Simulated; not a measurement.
# BClH6NSi2 radical: a spread of methods and bases

How do the results and run time of BClH6NSi2 radical respond when the settings are drawn wide?

The runs use an electronic-structure code, Gaussian basis; the settings change from run to run.

## (1) The relaxed structure

An earlier PBE0-D4 in a triple-zeta def2 set relaxation fixed the geometry.

SMILES `BN([SiH2])[SiH2]Cl`, 11 atoms, charge 0, spin multiplicity 2.

Atoms are counted from 1 here; the program's logs count them from 0.

Bond lengths: B1–N2 1.416 Å, B1–H6 1.198 Å, B1–H7 1.199 Å, N2–Si3 1.759 Å, N2–Si4 1.739 Å, Si3–H8 1.490 Å, Si3–H9 1.487 Å, Si4–Cl5 2.052 Å, Si4–H10 1.475 Å, Si4–H11 1.480 Å. Angles: N2–B1–H6 119.8°, N2–B1–H7 119.3°, H6–B1–H7 120.9°, B1–N2–Si3 119.2°, B1–N2–Si4 120.2°, Si3–N2–Si4 120.5°, N2–Si3–H8 107.7°, N2–Si3–H9 109.7°, H8–Si3–H9 111.4°, N2–Si4–Cl5 110.3°, N2–Si4–H10 109.5°, N2–Si4–H11 109.1°, Cl5–Si4–H10 108.3°, Cl5–Si4–H11 106.9°, H10–Si4–H11 112.6°.

## (2) B3LYP/6-31G

Set apart from the defaults: D3(BJ) dispersion.

Contents of in.yaml:

```yaml
crystal:
  periodic: [false, false, false]
  atoms:
    - {symbol: B, position_ang: [0.604909, 1.191530, 0.969154]}
    - {symbol: N, position_ang: [0.213284, 0.025655, 0.267692]}
    - {symbol: Si, position_ang: [-0.204713, -1.422559, 1.174720]}
    - {symbol: Si, position_ang: [0.141157, 0.031544, -1.470225]}
    - {symbol: Cl, position_ang: [-1.796545, 0.268517, -2.101959]}
    - {symbol: H, position_ang: [0.878206, 2.187855, 0.363490]}
    - {symbol: H, position_ang: [0.661101, 1.164536, 2.166618]}
    - {symbol: H, position_ang: [-0.955252, -2.329647, 0.261500]}
    - {symbol: H, position_ang: [-1.020135, -1.051758, 2.361610]}
    - {symbol: H, position_ang: [0.940600, 1.156103, -1.992590]}
    - {symbol: H, position_ang: [0.602888, -1.278777, -1.979413]}
basis:
  gaussian: {orbitals: 6-31G}
magnetization: {spin_polarized: true, initial_magnetization: 1}
hamiltonian: {xc: {name: B3LYP}, dispersion: d3bj}
output: {forces: true}
```

Run with:

```bash
$ dft run in.yaml --threads 2 --pin off --events-out ev --progress --plain --max-ram 32768MiB --backend cpu
```

What it wrote, shortened:

```text
Functional definition: B3LYP
  name "B3LYP"
  cite "Stephens, Devlin, Chabalowski & Frisch, J. Phys. Chem. 98, 11623 (1994) doi:10.1021/j100096a001"
  cite "Becke, Phys. Rev. A 38, 3098 (1988) doi:10.1103/PhysRevA.38.3098"
  cite "Lee, Yang & Parr, Phys. Rev. B 37, 785 (1988) doi:10.1103/PhysRevB.37.785"
  cite "Vosko, Wilk & Nusair, Can. J. Phys. 58, 1200 (1980) doi:10.1139/p80-159"
[...]
870 factors; integrals over basis functions are off by at most 2.4e-4 eV
[...]
mean field -30540.30740386 eV, -1122.3355961280 hartree, gradient 1.9e-5 eV, S^2 0.750755; 0 other end points of the search recorded, 0 dependent functions left out
[...]
reference -30540.30769045 eV, -1122.3356066600 hartree; 32, 31 occupied and 37, 38 virtual orbitals, 870 factors
Total energy: -30540.90900168 eV, -1122.3577044401 hartree
Atom 0 at     0.604909     1.191530     0.969154 Å, force     0.176712     0.501023     0.278277 eV/Å
Atom 1 at     0.213284     0.025655     0.267692 Å, force     0.273746     0.811639     0.469144 eV/Å
Atom 2 at    -0.204713    -1.422559     1.174720 Å, force    -0.073541    -1.244698     0.791278 eV/Å
Atom 3 at     0.141157     0.031544    -1.470225 Å, force     2.136473    -0.203053    -0.604572 eV/Å
Atom 4 at    -1.796545     0.268517    -2.101959 Å, force    -2.407154     0.293986    -0.816720 eV/Å
Atom 5 at     0.878206     2.187855     0.363490 Å, force    -0.003993    -0.034721     0.074460 eV/Å
Atom 6 at     0.661101     1.164536     2.166618 Å, force     0.013362     0.058610    -0.087251 eV/Å
Atom 7 at    -0.955252    -2.329647     0.261500 Å, force    -0.163727    -0.210206    -0.190665 eV/Å
Atom 8 at    -1.020135    -1.051758     2.361610 Å, force    -0.163028     0.068471     0.273147 eV/Å
Atom 9 at     0.940600     1.156103    -1.992590 Å, force     0.132536     0.198444    -0.088735 eV/Å
Atom 10 at     0.602888    -1.278777    -1.979413 Å, force     0.078613    -0.239495    -0.098363 eV/Å
Dipole moment:     0.348751    -0.215506     0.092418 e Å
```

Run time: 3.6 s. Hardware: 2 threads of AMD EPYC 7R13, shared host.

Largest force 2.559 eV/Å, dipole 2.02 D, ⟨S²⟩ 0.751.

## (3) r2SCAN0/pcseg-2

Options: atoms shaken by 0.03 Å, density fitting with def2-universal-jkfit, D3(BJ) dispersion.

Contents of in.yaml:

```yaml
crystal:
  periodic: [false, false, false]
  atoms:
    - {symbol: B, position_ang: [0.579691, 1.155964, 1.017276]}
    - {symbol: N, position_ang: [0.196304, 0.069191, 0.307613]}
    - {symbol: Si, position_ang: [-0.157326, -1.458219, 1.230131]}
    - {symbol: Si, position_ang: [0.132645, 0.008941, -1.401326]}
    - {symbol: Cl, position_ang: [-1.770933, 0.253812, -2.173808]}
    - {symbol: H, position_ang: [0.921405, 2.211566, 0.331542]}
    - {symbol: H, position_ang: [0.679423, 1.166337, 2.137714]}
    - {symbol: H, position_ang: [-0.937916, -2.349095, 0.243068]}
    - {symbol: H, position_ang: [-1.053194, -1.028219, 2.340877]}
    - {symbol: H, position_ang: [0.950389, 1.162175, -1.982408]}
    - {symbol: H, position_ang: [0.595475, -1.216669, -1.948652]}
basis:
  gaussian: {orbitals: pcseg-2, fitting: {mean_field: def2-universal-jkfit}}
magnetization: {spin_polarized: true, initial_magnetization: 1}
hamiltonian: {xc: {name: r2SCAN0}, dispersion: d3bj}
output: {forces: true}
```

The command is unchanged.

What it wrote, shortened:

```text
Warning: the engine holds no damping parameters fitted to this dispersion correction and functional, so the run takes those fitted to r2scan0 beside the three-body term, which d3bj leaves out (hamiltonian.dispersion, under Limitations)
Functional definition: r2SCAN0
  name "r2SCAN0"
  cite "Bursch, Neugebauer, Ehlert & Grimme, J. Chem. Phys. 156, 134105 (2022) doi:10.1063/5.0086040"
  cite "Furness, Kaplan, Ning, Perdew & Sun, J. Phys. Chem. Lett. 11, 8208 (2020) doi:10.1021/acs.jpclett.0c02405"
  cite "Furness, Kaplan, Ning, Perdew & Sun, J. Phys. Chem. Lett. 11, 9248 (2020) doi:10.1021/acs.jpclett.0c03077"
  parent r2scan
[...]
644 factors; integrals over basis functions are off by at most 1.3e0 eV
[...]
mean field -30541.30760354 eV, -1122.3723527885 hartree, gradient 2.4e-5 eV, S^2 0.752863; 0 other end points of the search recorded, 0 dependent functions left out
[...]
reference -30541.30762207 eV, -1122.3723534693 hartree; 32, 31 occupied and 214, 215 virtual orbitals, 644 factors
[...]
Atom 0 at     0.579691     1.155964     1.017276 Å, force     1.305314     3.639233    -2.023741 eV/Å
Atom 1 at     0.196304     0.069191     0.307613 Å, force    -0.832702    -3.308709    -0.239008 eV/Å
Atom 2 at    -0.157326    -1.458219     1.230131 Å, force    -0.834218     0.688687    -1.047053 eV/Å
Atom 3 at     0.132645     0.008941    -1.401326 Å, force     0.047990     2.168088    -1.067110 eV/Å
Atom 4 at    -1.770933     0.253812    -2.173808 Å, force     0.248018    -0.099147     0.342774 eV/Å
Atom 5 at     0.921405     2.211566     0.331542 Å, force    -0.576813    -1.400711     1.133467 eV/Å
Atom 6 at     0.679423     1.166337     2.137714 Å, force     0.051540    -0.068706     1.912004 eV/Å
Atom 7 at    -0.937916    -2.349095     0.243068 Å, force     0.555074     0.402703     0.618070 eV/Å
Atom 8 at    -1.053194    -1.028219     2.340877 Å, force     0.211309    -0.220353     0.001528 eV/Å
Atom 9 at     0.950389     1.162175    -1.982408 Å, force    -0.507505    -0.729344     0.475553 eV/Å
Atom 10 at     0.595475    -1.216669    -1.948652 Å, force     0.331994    -1.071743    -0.106484 eV/Å
Dipole moment:     0.232496    -0.358183     0.251520 e Å
```

Run time: 17 s. Hardware: 2 threads of AMD EPYC 7R13, shared host; peak memory 0.65 GiB.

Largest force 4.364 eV/Å, dipole 2.38 D, ⟨S²⟩ 0.753.

## (4) HSE06/6-31++G**

Contents of in.yaml:

```yaml
crystal:
  periodic: [false, false, false]
  atoms:
    - {symbol: B, position_ang: [0.604909, 1.191530, 0.969154]}
    - {symbol: N, position_ang: [0.213284, 0.025655, 0.267692]}
    - {symbol: Si, position_ang: [-0.204713, -1.422559, 1.174720]}
    - {symbol: Si, position_ang: [0.141157, 0.031544, -1.470225]}
    - {symbol: Cl, position_ang: [-1.796545, 0.268517, -2.101959]}
    - {symbol: H, position_ang: [0.878206, 2.187855, 0.363490]}
    - {symbol: H, position_ang: [0.661101, 1.164536, 2.166618]}
    - {symbol: H, position_ang: [-0.955252, -2.329647, 0.261500]}
    - {symbol: H, position_ang: [-1.020135, -1.051758, 2.361610]}
    - {symbol: H, position_ang: [0.940600, 1.156103, -1.992590]}
    - {symbol: H, position_ang: [0.602888, -1.278777, -1.979413]}
basis:
  gaussian: {orbitals: "6-31++G**"}
magnetization: {spin_polarized: true, initial_magnetization: 1}
hamiltonian: {xc: {name: HSE06}}
```

The command is unchanged.

What it wrote, shortened:

```text
Functional definition: HSE06
  name "HSE06"
  cite "Heyd, Scuseria & Ernzerhof, J. Chem. Phys. 118, 8207 (2003) doi:10.1063/1.1564060"
  cite "Krukau, Vydrov, Izmaylov & Scuseria, J. Chem. Phys. 125, 224106 (2006) doi:10.1063/1.2404663"
  cite "Heyd & Scuseria, J. Chem. Phys. 120, 7274 (2004) doi:10.1063/1.1668634"
  cite "Ernzerhof & Perdew, J. Chem. Phys. 109, 3313 (1998) doi:10.1063/1.476928"
  cite "Perdew, Burke & Ernzerhof, Phys. Rev. Lett. 77, 3865 (1996) doi:10.1103/PhysRevLett.77.3865"
  parent pbe
[...]
  # The whole range is PBE's own exchange, as in plane waves. The composition of these papers is wPBEh.
[...]
1251 factors; integrals over basis functions are off by at most 1.3e-3 eV
160 factors; integrals over basis functions are off by at most 1.0e-6 eV
[...]
mean field -30528.08819865 eV, -1121.8865486190 hartree, gradient 5.3e-5 eV, S^2 0.751632; 0 other end points of the search recorded, 0 dependent functions left out
reference -30528.08830036 eV, -1121.8865523569 hartree; 32, 31 occupied and 111, 112 virtual orbitals, 1251 factors
Total energy: -30528.08830036 eV, -1121.8865523569 hartree
```

Wall time 7 s (2 threads of AMD EPYC 7R13, shared host); peak memory 0.59 GiB.

⟨S²⟩ 0.752.

## (5) RPA/aug-pcseg-2

This run has charge -1, multiplicity 1, correlated electrons set to all.

Changes to in.yaml since step 4:

```diff
@@ -15,4 +15,5 @@
 basis:
-  gaussian: {orbitals: "6-31++G**"}
-magnetization: {spin_polarized: true, initial_magnetization: 1}
-hamiltonian: {xc: {name: HSE06}}
+  gaussian: {orbitals: aug-pcseg-2}
+total_charge: -1
+hamiltonian: {xc: {name: PBE}}
+correlation: {method: rpa, electrons: all}
```

Run with:

```bash
$ dft run in.yaml --threads 2 --pin off --events-out ev --progress --plain --max-ram 32768MiB --backend cuda --devices 0, --max-vram 18GiB
```

What it wrote:

```text
Functional definition: PBE
  name "PBE"
  cite "Perdew, Burke & Ernzerhof, Phys. Rev. Lett. 77, 3865 (1996) doi:10.1103/PhysRevLett.77.3865"
  parent pbe
  parameter kappa = 0.804
  parameter beta = 0.06672455060314922
  exchange = pbe_x(kappa = kappa, mu = beta*pi^2/3)
  correlation = pbe_c(beta = beta)
2359 factors; integrals over basis functions are off by at most 9.2e-4 eV
mean field evaluation 1: about -30523.0561 eV, gradient 5.5e1 eV
mean field evaluation 2: about -30523.0534 eV, gradient 5.5e1 eV
mean field evaluation 4: about -30529.2266 eV, gradient 2.0e1 eV
mean field evaluation 8: about -30530.7424 eV, gradient 5.6e-1 eV
mean field evaluation 16: about -30530.7431 eV, gradient 4.1e-4 eV
mean field evaluation 32: about -30517.3177 eV, gradient 5.4e1 eV
mean field -30530.74310556 eV, -1121.9841146483 hartree, gradient 7.0e-6 eV, S^2 0.000000; 0 other end points of the search recorded, 0 dependent functions left out
reference -30478.81938762 eV, -1120.0759532092 hartree; 32, 32 occupied and 348, 348 virtual orbitals, 2359 factors
Total energy: -30523.40373953 eV, -1121.7143979215 hartree
```

Wall time 15 s (1 × H100 (card shared with other runs) with 2 threads of AMD EPYC 7R13, shared host); peak host memory 2.1 GiB.

## (6) B3LYP5/6-31++G**

Set apart from the defaults: restricted open-shell orbitals.

Changes to in.yaml since step 5:

```diff
@@ -15,5 +15,4 @@
 basis:
-  gaussian: {orbitals: aug-pcseg-2}
-total_charge: -1
-hamiltonian: {xc: {name: PBE}}
-correlation: {method: rpa, electrons: all}
+  gaussian: {orbitals: "6-31++G**"}
+magnetization: {spin_polarized: false, initial_magnetization: 1}
+hamiltonian: {xc: {name: B3LYP5}}
```

Run with:

```bash
$ dft run in.yaml --threads 2 --pin off --events-out ev --progress --plain --max-ram 32768MiB --backend cpu
```

What it wrote, shortened:

```text
Functional definition: B3LYP5
  name "B3LYP5"
  cite "Stephens, Devlin, Chabalowski & Frisch, J. Phys. Chem. 98, 11623 (1994) doi:10.1021/j100096a001"
  cite "Becke, Phys. Rev. A 38, 3098 (1988) doi:10.1103/PhysRevA.38.3098"
  cite "Lee, Yang & Parr, Phys. Rev. B 37, 785 (1988) doi:10.1103/PhysRevB.37.785"
  cite "Vosko, Wilk & Nusair, Can. J. Phys. 58, 1200 (1980) doi:10.1139/p80-159"
[...]
1251 factors; integrals over basis functions are off by at most 1.3e-3 eV
[...]
mean field -30537.60310898 eV, -1122.2362151241 hartree, gradient 2.1e-5 eV, S^2 0.750000; 0 other end points of the search recorded, 0 dependent functions left out
reference -30537.60348028 eV, -1122.2362287692 hartree; 32, 31 occupied and 111, 112 virtual orbitals, 1251 factors
Total energy: -30537.60348028 eV, -1122.2362287692 hartree
```

Wall time 7.5 s (2 threads of AMD EPYC 7R13, shared host).

(Continued in part 2 of 2.)
